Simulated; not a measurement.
**Ge2H4Cl2: one molecule under many settings**

Aim: run Ge2H4Cl2 under a spread of inputs, and see what each costs and gives.

Computed with an electronic-structure code, Gaussian basis. Level: the settings change from run to run.

## (1) The molecule

An earlier PBE0-D4 in a triple-zeta def2 set relaxation fixed the geometry.

SMILES `[Cl][GeH]([Cl])[GeH3]`, 8 atoms, charge 0, spin multiplicity 1.

Atoms are counted from 1 here; the program's logs count them from 0.

Bond lengths: Cl1–Ge2 2.154 Å, Ge2–Cl3 2.154 Å, Ge2–Ge4 2.424 Å, Ge2–H5 1.536 Å, Ge4–H6 1.534 Å, Ge4–H7 1.534 Å, Ge4–H8 1.531 Å. Angles: Cl1–Ge2–Cl3 107.2°, Cl1–Ge2–Ge4 108.6°, Cl1–Ge2–H5 106.4°, Cl3–Ge2–Ge4 108.6°, Cl3–Ge2–H5 106.4°, Ge4–Ge2–H5 119.0°, Ge2–Ge4–H6 108.6°, Ge2–Ge4–H7 108.6°, Ge2–Ge4–H8 107.6°, H6–Ge4–H7 110.3°, H6–Ge4–H8 110.8°, H7–Ge4–H8 110.8°.

## (2) B2GP-PLYP/pcseg-2

Options: multiplicity 3, atoms shaken by 0.03 Å.

Input file in.yaml:

```yaml
crystal:
  periodic: [false, false, false]
  atoms:
    - {symbol: Cl, position_ang: [1.191718, -2.317418, -0.810623]}
    - {symbol: Ge, position_ang: [1.012469, -0.399558, 0.275767]}
    - {symbol: Cl, position_ang: [0.935423, -0.913893, 2.394847]}
    - {symbol: Ge, position_ang: [-1.044470, 0.602691, -0.355016]}
    - {symbol: H, position_ang: [2.356859, 0.302057, 0.005279]}
    - {symbol: H, position_ang: [-1.183876, 1.982914, 0.490658]}
    - {symbol: H, position_ang: [-0.973558, 0.931985, -1.926798]}
    - {symbol: H, position_ang: [-2.183017, -0.313297, -0.046225]}
basis:
  gaussian: {orbitals: pcseg-2}
magnetization: {spin_polarized: true, initial_magnetization: 2}
hamiltonian: {xc: {name: B2GP-PLYP}}
```

The run is started by

```
> dft run in.yaml --threads 4 --pin off --events-out ev --progress --plain --max-ram 10444MiB
```

Output:

```text
Functional definition: B2GP-PLYP
  name "B2GP-PLYP"
  cite "Karton, Tarnopolsky, Lamère, Schatz & Martin, J. Phys. Chem. A 112, 12868 (2008) doi:10.1021/jp801805p"
  cite "Becke, Phys. Rev. A 38, 3098 (1988) doi:10.1103/PhysRevA.38.3098"
  cite "Lee, Yang & Parr, Phys. Rev. B 37, 785 (1988) doi:10.1103/PhysRevB.37.785"
  parameter a = 0.65
  parameter c = 0.36
  exchange = (1 - a)*b88_x + a*exact_x
  correlation = (1 - c)*lyp_c + c*(mp2_os + mp2_ss)
1335 factors; integrals over basis functions are off by at most 1.2e-3 eV
mean field evaluation 1: about -138097.2769 eV, gradient 1.3e1 eV
mean field evaluation 2: about -138097.3945 eV, gradient 1.3e1 eV
mean field evaluation 4: about -138098.4137 eV, gradient 1.7e0 eV
mean field evaluation 8: about -138098.4700 eV, gradient 4.1e-1 eV
mean field evaluation 16: about -138098.5040 eV, gradient 8.2e-2 eV
mean field evaluation 32: about -138098.5603 eV, gradient 3.1e-6 eV
mean field evaluation 64: about -138098.3739 eV, gradient 8.9e-1 eV
mean field -138098.56025011 eV, -5075.0284826254 hartree, gradient 3.1e-6 eV, S^2 2.015080; 6 other end points of the search recorded, 0 dependent functions left out
28 core orbitals not correlated: weight in the atoms' cores, before any rotation towards them, 1.000 or more for the frozen orbitals, at most 0.000 for the correlated occupied ones
reference -138098.56040068 eV, -5075.0284881587 hartree; 24, 22 occupied and 158, 160 virtual orbitals, 1335 factors
second order -24.02835728 eV of doubles, -0.00000000 eV of singles
Total energy: -138107.21060930 eV, -5075.3463774622 hartree
```

Wall time 36 s (4 threads of Intel Xeon Platinum 8488C, shared host); peak memory 0.98 GiB.

⟨S²⟩ 2.015.

## (3) PBE0-DH/x2c-TZVPPall

This run has coordinates scaled by 1.05, density fitting with def2-universal-jkfit.

Input file in.yaml:

```yaml
crystal:
  periodic: [false, false, false]
  atoms:
    - {symbol: Cl, position_ang: [1.254077, -2.405939, -0.844532]}
    - {symbol: Ge, position_ang: [1.083774, -0.442451, 0.265681]}
    - {symbol: Cl, position_ang: [1.009103, -0.927066, 2.473948]}
    - {symbol: Ge, position_ang: [-1.103603, 0.678352, -0.395369]}
    - {symbol: H, position_ang: [2.470554, 0.342005, 0.018540]}
    - {symbol: H, position_ang: [-1.249396, 2.051781, 0.433194]}
    - {symbol: H, position_ang: [-1.070418, 0.979422, -1.977249]}
    - {symbol: H, position_ang: [-2.297388, -0.335849, -0.032803]}
basis:
  gaussian: {orbitals: x2c-TZVPPall, fitting: {mean_field: def2-universal-jkfit}}
hamiltonian: {xc: {name: PBE0-DH}}
output: {forces: true}
```

The command is unchanged.

Output:

```text
Functional definition: PBE0-DH
  name "PBE0-DH"
  cite "Brémond & Adamo, J. Chem. Phys. 135, 024106 (2011) doi:10.1063/1.3604569"
  cite "Perdew, Burke & Ernzerhof, Phys. Rev. Lett. 77, 3865 (1996) doi:10.1103/PhysRevLett.77.3865"
  parameter a = 1/2
  parameter c = 1/8
  exchange = (1 - a)*pbe_x + a*exact_x
  correlation = (1 - c)*pbe_c + c*(mp2_os + mp2_ss)
860 factors; integrals over basis functions are off by at most 1.4e0 eV
mean field evaluation 1: about -139378.5074 eV, gradient 2.3e1 eV
mean field evaluation 2: about -139378.5066 eV, gradient 2.3e1 eV
mean field evaluation 4: about -139379.5877 eV, gradient 2.0e0 eV
mean field evaluation 8: about -139379.5961 eV, gradient 1.2e-2 eV
mean field evaluation 16: about -139379.5961 eV, gradient 5.3e-6 eV
mean field -139379.59607271 eV, -5122.1056807887 hartree, gradient 5.3e-6 eV, S^2 0.000000; 0 other end points of the search recorded, 0 dependent functions left out
28 core orbitals not correlated: weight in the atoms' cores, before any rotation towards them, 1.000 or more for the frozen orbitals, at most 0.000 for the correlated occupied ones
reference -139379.59609526 eV, -5122.1056816172 hartree; 23, 23 occupied and 185, 185 virtual orbitals, 860 factors
second order -30.17003615 eV of doubles, -0.00000000 eV of singles
the calculation of the forces begins
Total energy: -139383.36734977 eV, -5122.2442726645 hartree
Relativity: scalar
Atom 0 at     1.254077    -2.405939    -0.844532 Å, force    -0.118720     1.425524     0.828248 eV/Å
Atom 1 at     1.083774    -0.442451     0.265681 Å, force     0.177429    -0.500073     0.236062 eV/Å
Atom 2 at     1.009103    -0.927066     2.473948 Å, force     0.061701     0.335615    -1.617329 eV/Å
Atom 3 at    -1.103603     0.678352    -0.395369 Å, force    -0.217622     0.010862    -0.020834 eV/Å
Atom 4 at     2.470554     0.342005     0.018540 Å, force    -1.099534    -0.699842     0.230556 eV/Å
Atom 5 at    -1.249396     2.051781     0.433194 Å, force     0.163256    -1.143127    -0.668465 eV/Å
Atom 6 at    -1.070418     0.979422    -1.977249 Å, force     0.016510    -0.263991     1.307765 eV/Å
Atom 7 at    -2.297388    -0.335849    -0.032803 Å, force     1.016980     0.835033    -0.296003 eV/Å
Dipole moment:    -0.237423     0.583738    -0.277688 e Å
```

Run time: 9 s. Hardware: 4 threads of Intel Xeon Platinum 8488C, shared host; peak memory 0.7 GiB.

Largest force 1.653 eV/Å, dipole 3.31 D.

## (4) B2PLYP/aug-pcseg-2

Set apart from the defaults: coordinates scaled by 1.25, high accuracy.

Input file in.yaml:

```yaml
crystal:
  periodic: [false, false, false]
  atoms:
    - {symbol: Cl, position_ang: [1.492949, -2.864214, -1.005396]}
    - {symbol: Ge, position_ang: [1.290208, -0.526727, 0.316287]}
    - {symbol: Cl, position_ang: [1.201313, -1.103650, 2.945176]}
    - {symbol: Ge, position_ang: [-1.313813, 0.807562, -0.470678]}
    - {symbol: H, position_ang: [2.941136, 0.407148, 0.022071]}
    - {symbol: H, position_ang: [-1.487376, 2.442597, 0.515707]}
    - {symbol: H, position_ang: [-1.274307, 1.165978, -2.353867]}
    - {symbol: H, position_ang: [-2.734986, -0.399821, -0.039052]}
basis:
  gaussian: {orbitals: aug-pcseg-2}
hamiltonian: {xc: {name: B2PLYP}}
accuracy: high
```

Same command.

Output:

```text
Functional definition: B2PLYP
  name "B2PLYP"
  cite "Grimme, J. Chem. Phys. 124, 034108 (2006) doi:10.1063/1.2148954"
  cite "Becke, Phys. Rev. A 38, 3098 (1988) doi:10.1103/PhysRevA.38.3098"
  cite "Lee, Yang & Parr, Phys. Rev. B 37, 785 (1988) doi:10.1103/PhysRevB.37.785"
  parameter a = 0.53
  parameter c = 0.27
  exchange = (1 - a)*b88_x + a*exact_x
  correlation = (1 - c)*lyp_c + c*(mp2_os + mp2_ss)
4681 factors; integrals over basis functions are off by at most 4.4e-9 eV
mean field evaluation 1: about -138107.8173 eV, gradient 2.9e1 eV
mean field evaluation 2: about -138107.8704 eV, gradient 2.9e1 eV
mean field evaluation 4: about -138110.9102 eV, gradient 2.3e0 eV
mean field evaluation 8: about -138110.9408 eV, gradient 4.0e-1 eV
mean field evaluation 16: about -138110.9416 eV, gradient 3.1e-4 eV
mean field -138110.94158297 eV, -5075.4834882156 hartree, gradient 4.7e-8 eV, S^2 0.000000; 0 other end points of the search recorded, 0 dependent functions left out
28 core orbitals not correlated: weight in the atoms' cores, before any rotation towards them, 1.000 or more for the frozen orbitals, at most 0.000 for the correlated occupied ones
reference -138110.94161887 eV, -5075.4834895348 hartree; 23, 23 occupied and 259, 259 virtual orbitals, 4681 factors
second order -26.15746347 eV of doubles, -0.00000000 eV of singles
Total energy: -138118.00413400 eV, -5075.7430321790 hartree
```

It took 43 s on 4 threads of Intel Xeon Platinum 8488C, shared host; peak memory 3.1 GiB.

## (5) PBEsol/cc-pVTZ-DK

Input file in.yaml:

```yaml
crystal:
  periodic: [false, false, false]
  atoms:
    - {symbol: Cl, position_ang: [1.194359, -2.291371, -0.804317]}
    - {symbol: Ge, position_ang: [1.032166, -0.421382, 0.253030]}
    - {symbol: Cl, position_ang: [0.961050, -0.882920, 2.356141]}
    - {symbol: Ge, position_ang: [-1.051050, 0.646050, -0.376542]}
    - {symbol: H, position_ang: [2.352909, 0.325719, 0.017657]}
    - {symbol: H, position_ang: [-1.189901, 1.954078, 0.412566]}
    - {symbol: H, position_ang: [-1.019446, 0.932783, -1.883094]}
    - {symbol: H, position_ang: [-2.187989, -0.319857, -0.031241]}
basis:
  gaussian: {orbitals: cc-pVTZ-DK}
hamiltonian: {xc: {name: PBEsol}}
output: {forces: true}
```

Launched as before.

Output:

```text
Functional definition: PBEsol
  name "PBEsol"
  cite "Perdew et al., Phys. Rev. Lett. 100, 136406 (2008) doi:10.1103/PhysRevLett.100.136406"
  cite "Perdew, Burke & Ernzerhof, Phys. Rev. Lett. 77, 3865 (1996) doi:10.1103/PhysRevLett.77.3865"
  parent pbesol
  exchange = pbesol_x
  correlation = pbesol_c
1542 factors; their error is unknown
mean field evaluation 1: about -139264.0087 eV, gradient 3.3e1 eV
mean field evaluation 2: about -139264.1988 eV, gradient 3.5e1 eV
mean field evaluation 4: about -139265.6254 eV, gradient 2.5e0 eV
mean field evaluation 8: about -139265.6421 eV, gradient 1.3e-1 eV
mean field evaluation 16: about -139265.6148 eV, gradient 1.2e-4 eV
mean field -139265.61480303 eV, -5117.9169463873 hartree, gradient 2.8e-5 eV, S^2 0.000000; 0 other end points of the search recorded, 0 dependent functions left out
the calculation of the forces begins
reference -139265.61484976 eV, -5117.9169481044 hartree; 51, 51 occupied and 159, 159 virtual orbitals, 1542 factors
Total energy: -139265.61484976 eV, -5117.9169481044 hartree
Relativity: scalar
Atom 0 at     1.194359    -2.291371    -0.804317 Å, force     0.017020    -0.106514    -0.063498 eV/Å
Atom 1 at     1.032166    -0.421382     0.253030 Å, force    -0.206959     0.196240    -0.102665 eV/Å
Atom 2 at     0.961050    -0.882920     2.356141 Å, force     0.003134    -0.023503     0.122911 eV/Å
Atom 3 at    -1.051050     0.646050    -0.376542 Å, force     0.084551    -0.062488     0.034190 eV/Å
Atom 4 at     2.352909     0.325719     0.017657 Å, force     0.063275     0.008152     0.000940 eV/Å
Atom 5 at    -1.189901     1.954078     0.412566 Å, force     0.009692    -0.015467    -0.004518 eV/Å
Atom 6 at    -1.019446     0.932783    -1.883094 Å, force     0.008179    -0.006574     0.015601 eV/Å
Atom 7 at    -2.187989    -0.319857    -0.031241 Å, force     0.021107     0.010155    -0.002962 eV/Å
Dipole moment:    -0.177961     0.449881    -0.213643 e Å
```

Run time: 2.5 s. Hardware: 4 threads of Intel Xeon Platinum 8488C, shared host; peak memory 0.37 GiB.

Largest force 0.303 eV/Å, dipole 2.54 D.

## (6) PBE-QIDH/def2-SVPD

This run has multiplicity 3, a point charge of -1.00 e beside it.

in.yaml: that of step 5 with these lines changed.

```diff
@@ -12,4 +12,5 @@
 basis:
-  gaussian: {orbitals: cc-pVTZ-DK}
-hamiltonian: {xc: {name: PBEsol}}
+  gaussian: {orbitals: def2-SVPD, point_charges: [{charge: -1.00, position_ang: [7.207, -0.479, -0.017]}]}
+magnetization: {spin_polarized: true, initial_magnetization: 2}
+hamiltonian: {xc: {name: PBE-QIDH}}
 output: {forces: true}
```

Same command.

Output:

```text
Functional definition: PBE-QIDH
  name "PBE-QIDH"
  cite "Brémond, Sancho-García, Pérez-Jiménez & Adamo, J. Chem. Phys. 141, 031101 (2014) doi:10.1063/1.4890314"
  cite "Perdew, Burke & Ernzerhof, Phys. Rev. Lett. 77, 3865 (1996) doi:10.1103/PhysRevLett.77.3865"
  parameter a = 3^(-1/3)
  parameter c = 1/3
  exchange = (1 - a)*pbe_x + a*exact_x
  correlation = (1 - c)*pbe_c + c*(mp2_os + mp2_ss)
1544 factors; integrals over basis functions are off by at most 1.2e-3 eV
mean field evaluation 1: about -138066.3619 eV, gradient 1.4e1 eV
mean field evaluation 2: about -138066.3783 eV, gradient 1.4e1 eV
mean field evaluation 4: about -138067.7323 eV, gradient 1.8e0 eV
mean field evaluation 8: about -138067.8136 eV, gradient 3.2e-1 eV
mean field evaluation 16: about -138067.8288 eV, gradient 2.4e-2 eV
mean field evaluation 32: about -138067.8290 eV, gradient 2.1e-4 eV
mean field evaluation 64: about -138067.8139 eV, gradient 6.9e-1 eV
mean field -138067.82901317 eV, -5073.8991304983 hartree, gradient 1.9e-7 eV, S^2 2.014236; 6 other end points of the search recorded, 0 dependent functions left out
28 core orbitals not correlated: weight in the atoms' cores, before any rotation towards them, 1.000 or more for the frozen orbitals, at most 0.000 for the correlated occupied ones
reference -138067.82903464 eV, -5073.8991312871 hartree; 24, 22 occupied and 110, 112 virtual orbitals, 1544 factors
second order -23.91948865 eV of doubles, -0.00000000 eV of singles
the calculation of the forces begins
Total energy: -138075.80219752 eV, -5074.1921396187 hartree
Atom 0 at     1.194359    -2.291371    -0.804317 Å, force     0.199536    -1.675218    -1.692167 eV/Å
Atom 1 at     1.032166    -0.421382     0.253030 Å, force     1.920209    -1.251217     0.702233 eV/Å
Atom 2 at     0.961050    -0.882920     2.356141 Å, force    -0.105309     0.178761     2.308459 eV/Å
Atom 3 at    -1.051050     0.646050    -0.376542 Å, force    -1.978655     2.326391    -1.166844 eV/Å
Atom 4 at     2.352909     0.325719     0.017657 Å, force    -0.219706     0.744995    -0.344785 eV/Å
Atom 5 at    -1.189901     1.954078     0.412566 Å, force    -0.142201    -0.019399     0.098393 eV/Å
Atom 6 at    -1.019446     0.932783    -1.883094 Å, force    -0.094436    -0.108361    -0.038461 eV/Å
Atom 7 at    -2.187989    -0.319857    -0.031241 Å, force     0.478023    -0.221055     0.137919 eV/Å
Dipole moment:     0.145140     0.388527    -0.212409 e Å
```

Run time: 38 s. Hardware: 4 threads of Intel Xeon Platinum 8488C, shared host; peak memory 1 GiB.

Largest force 3.269 eV/Å, dipole 2.24 D, ⟨S²⟩ 2.014.

## (7) B2PLYP/x2c-TZVPPall

This run has coordinates scaled by 1.12, density fitting with cc-pVTZ-jkfit, the search for lower states set to off.

Input file in.yaml:

```yaml
crystal:
  periodic: [false, false, false]
  atoms:
    - {symbol: Cl, position_ang: [1.337683, -2.566335, -0.900835]}
    - {symbol: Ge, position_ang: [1.156026, -0.471948, 0.283393]}
    - {symbol: Cl, position_ang: [1.076377, -0.988870, 2.638878]}
    - {symbol: Ge, position_ang: [-1.177176, 0.723576, -0.421727]}
    - {symbol: H, position_ang: [2.635258, 0.364805, 0.019775]}
    - {symbol: H, position_ang: [-1.332689, 2.188567, 0.462074]}
    - {symbol: H, position_ang: [-1.141779, 1.044717, -2.109065]}
    - {symbol: H, position_ang: [-2.450547, -0.358239, -0.034990]}
basis:
  gaussian: {orbitals: x2c-TZVPPall, fitting: {mean_field: cc-pVTZ-jkfit}}
hamiltonian: {xc: {name: B2PLYP}}
scf: {lower_state_search: off}
```

Launched as before.

Output:

```text
Functional definition: B2PLYP
  name "B2PLYP"
  cite "Grimme, J. Chem. Phys. 124, 034108 (2006) doi:10.1063/1.2148954"
  cite "Becke, Phys. Rev. A 38, 3098 (1988) doi:10.1103/PhysRevA.38.3098"
  cite "Lee, Yang & Parr, Phys. Rev. B 37, 785 (1988) doi:10.1103/PhysRevB.37.785"
  parameter a = 0.53
  parameter c = 0.27
  exchange = (1 - a)*b88_x + a*exact_x
  correlation = (1 - c)*lyp_c + c*(mp2_os + mp2_ss)
these checks for a lower state are left out or cut short: stability, starts, cluster_reference, orbital_swaps, neighbouring_geometries, increment
776 factors; integrals over basis functions are off by at most 1.4e0 eV
mean field evaluation 1: about -139373.9289 eV, gradient 2.7e1 eV
mean field evaluation 2: about -139373.9291 eV, gradient 2.7e1 eV
mean field evaluation 4: about -139375.7278 eV, gradient 2.0e0 eV
mean field evaluation 8: about -139375.7413 eV, gradient 9.1e-2 eV
mean field evaluation 16: about -139375.7413 eV, gradient 9.0e-6 eV
mean field -139375.74130368 eV, -5121.9640206398 hartree, gradient 2.1e-6 eV, S^2 0.000000; 0 other end points of the search recorded, 0 dependent functions left out
28 core orbitals not correlated: weight in the atoms' cores, before any rotation towards them, 1.000 or more for the frozen orbitals, at most 0.000 for the correlated occupied ones
reference -139375.74150951 eV, -5121.9640282039 hartree; 23, 23 occupied and 185, 185 virtual orbitals, 776 factors
second order -29.97913254 eV of doubles, -0.00000000 eV of singles
Total energy: -139383.83587530 eV, -5122.2614906600 hartree
Relativity: scalar
Checks for a lower state left out: stability, starts, cluster_reference, orbital_swaps, neighbouring_geometries, increment
```

Run time: 2.1 s. Hardware: 4 threads of Intel Xeon Platinum 8488C, shared host; peak memory 0.43 GiB.

## (8) wB97X-V/def2-mTZVPP

This run has relativity set to none.

Input file in.yaml:

```yaml
crystal:
  periodic: [false, false, false]
  atoms:
    - {symbol: Cl, position_ang: [1.194359, -2.291371, -0.804317]}
    - {symbol: Ge, position_ang: [1.032166, -0.421382, 0.253030]}
    - {symbol: Cl, position_ang: [0.961050, -0.882920, 2.356141]}
    - {symbol: Ge, position_ang: [-1.051050, 0.646050, -0.376542]}
    - {symbol: H, position_ang: [2.352909, 0.325719, 0.017657]}
    - {symbol: H, position_ang: [-1.189901, 1.954078, 0.412566]}
    - {symbol: H, position_ang: [-1.019446, 0.932783, -1.883094]}
    - {symbol: H, position_ang: [-2.187989, -0.319857, -0.031241]}
basis:
  gaussian: {orbitals: def2-mTZVPP}
hamiltonian: {xc: {name: wB97X-V}, pseudopotentials: {relativity: none}}
output: {forces: true}
```

The command is unchanged.

Output:

```text
Functional definition: wB97X-V
  name "wB97X-V"
  cite "Mardirossian & Head-Gordon, Phys. Chem. Chem. Phys. 16, 9904 (2014) doi:10.1039/C3CP54374A"
  cite "Becke, J. Chem. Phys. 107, 8554 (1997) doi:10.1063/1.475007"
  cite "Vydrov & Van Voorhis, J. Chem. Phys. 133, 244103 (2010) doi:10.1063/1.3521275"
  parameter omega = 0.3/bohr
  parameter cx = 0.167
  parameter cx1 = 0.603
  parameter cx2 = 1.194
  parameter css0 = 0.556
  parameter css1 = -0.257
  parameter cos0 = 1.219
  parameter cos1 = -1.850
  parameter b = 6.0
  parameter c = 0.01
  exchange = spin_sum(e_x_unif_sr(omega)*poly(b97_u_x, 1 - cx, cx1, cx2)) + cx*exact_x_sr(omega) + exact_x_lr(omega)
  correlation = spin_sum(e_c_pw_same_spin*poly(b97_u_same, css0, css1))
      + integral(e_c_pw_opposite_spin*poly(b97_u_opposite, cos0, cos1)) + vv10(b, c)
1362 factors; integrals over basis functions are off by at most 8.6e-4 eV
338 factors; integrals over basis functions are off by at most 1.0e-5 eV
mean field evaluation 1: about -138134.4499 eV, gradient 2.9e1 eV
mean field evaluation 2: about -138134.9431 eV, gradient 3.0e1 eV
mean field evaluation 4: about -138135.9305 eV, gradient 1.0e0 eV
mean field evaluation 8: about -138135.9436 eV, gradient 3.0e-2 eV
mean field evaluation 16: about -138135.9436 eV, gradient 2.8e-5 eV
mean field -138135.94357194 eV, -5076.4022943635 hartree, gradient 2.8e-5 eV, S^2 0.000000; 0 other end points of the search recorded, 0 dependent functions left out
the calculation of the forces begins
reference -138135.94357009 eV, -5076.4022942952 hartree; 51, 51 occupied and 95, 95 virtual orbitals, 1362 factors
Total energy: -138135.94357009 eV, -5076.4022942952 hartree
Atom 0 at     1.194359    -2.291371    -0.804317 Å, force     0.008075    -0.084462    -0.042846 eV/Å
Atom 1 at     1.032166    -0.421382     0.253030 Å, force     0.034024     0.238817    -0.103820 eV/Å
Atom 2 at     0.961050    -0.882920     2.356141 Å, force    -0.002017    -0.024511     0.091833 eV/Å
Atom 3 at    -1.051050     0.646050    -0.376542 Å, force    -0.001862    -0.004821     0.002123 eV/Å
Atom 4 at     2.352909     0.325719     0.017657 Å, force    -0.122330    -0.081462     0.027148 eV/Å
Atom 5 at    -1.189901     1.954078     0.412566 Å, force     0.008126    -0.093517    -0.057483 eV/Å
Atom 6 at    -1.019446     0.932783    -1.883094 Å, force    -0.004205    -0.019885     0.108174 eV/Å
Atom 7 at    -2.187989    -0.319857    -0.031241 Å, force     0.080191     0.069840    -0.025128 eV/Å
Dipole moment:    -0.185886     0.508153    -0.240198 e Å
```

It took 4.5 s on 4 threads of Intel Xeon Platinum 8488C, shared host; peak memory 0.55 GiB.

Largest force 0.263 eV/Å, dipole 2.84 D.

(Part 1 of 2 ends here.)
